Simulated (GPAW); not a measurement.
Runs of GPAW 26.7.0 on BIr. Symmetry: P-6m2, No. 187, hexagonal system. The conventional cell has a = 3.042 Å, b = 3.042 Å, c = 2.703 Å, α = 90.00°, β = 90.00°, γ = 120.00°. Around Ir (site symmetry -6m2) lie 6 B at 2.22 Å. B (site symmetry -6m2) is surrounded by 6 Ir at 2.22 Å. The cell comes from a database or a generator and needn't be the stable form of this composition.

| task | level | potentials or basis | cell | k mesh | optimizer | fmax | max steps | convergence | band path | gap on the mesh (eV) | pressure (GPa) | relaxed volume (Å³/atom) |
| --- | --- | --- | --- | --- | --- | --- | --- | --- | --- | --- | --- | --- |
| relaxation of cell and atoms | PBEsol+D3(BJ) | PAW data sets generated in the run's folder for this functional, pw | relaxed | 7 × 7 × 7 | BFGS | 0.02 eV/Å | 60 | density=1e-05 forces=0.0001 | - | none | -0.1 | 10.42 |
| band structure | LDA | the program's PAW data sets (release 1.2.1) made for this functional, pw | as given | 8 × 8 × 8 | - | - | - | - | GMKGALHA,LM,KH | - | (a) | - |
| relaxation of cell and atoms | PBEsol | PAW data sets generated in the run's folder for this functional, pw | relaxed | 7 × 7 × 7 | BFGS | 0.02 eV/Å | 60 | density=1e-05 forces=0.0001 | - | none | 0.0 | 10.63 |
| relaxation of cell and atoms | PBEsol+D4 | PAW data sets generated in the run's folder for this functional, pw | relaxed | 7 × 7 × 7 | BFGS | 0.02 eV/Å | 60 | density=1e-05 forces=0.0001 | - | none | -0.1 | 10.48 |
| relaxation of cell and atoms | PBEsol+D3(BJ)+ATM | PAW data sets generated in the run's folder for this functional, pw | relaxed | 7 × 7 × 7 | BFGS | 0.02 eV/Å | 60 | density=1e-05 forces=0.0001 | - | none | -0.1 | (b) |
| single point | PBEsol | PAW data sets generated in the run's folder for this functional, pw | as given | 10 × 10 × 10 | - | - | - | - | - | none | -5.8 | - |
| relaxation of cell and atoms | PBEsol+D3 | PAW data sets generated in the run's folder for this functional, pw | relaxed | 7 × 7 × 7 | BFGS | 0.02 eV/Å | 60 | density=1e-05 forces=0.0001 | - | none | -0.2 | 10.44 |

Alike in all rows: no spin polarisation; cutoff (eV) 800; smearing fermi-dirac 0.05 eV.

**Question.** Estimate the missing entries.

**Answer.** (a) -11.5; (b) 10.47.

Caveats: the real-space grid changes only in steps as the cell moves (some runs); pairwise dispersion overbinds metals, which lowers pressure and volume (some runs).

A k mesh can miss the band edges, and the runs leave out spin-orbit coupling on Ir.

A gap of «none» marks a metal or a gap under the smearing width.

Not every run made on this cell is shown here.

Timing: 7 timed runs behind this (inputs of 2 atoms) took 26 to 50 s of wall time each (median 31 s), on one thread of Arm Neoverse V1 or Intel Xeon 6975P-C (Granite Rapids). Of these: PBEsol cell relaxation, 26 s; PBEsol+D3 cell relaxation, 27 s; PBEsol+D3(BJ) cell relaxation, 28 s; PBEsol single point, 33 s; LDA band structure, 41 s; PBEsol+D4 cell relaxation, 50 s. The times give a sense of scale, and aren't a controlled comparison. The hosts were shared with other jobs, which can slow a run.
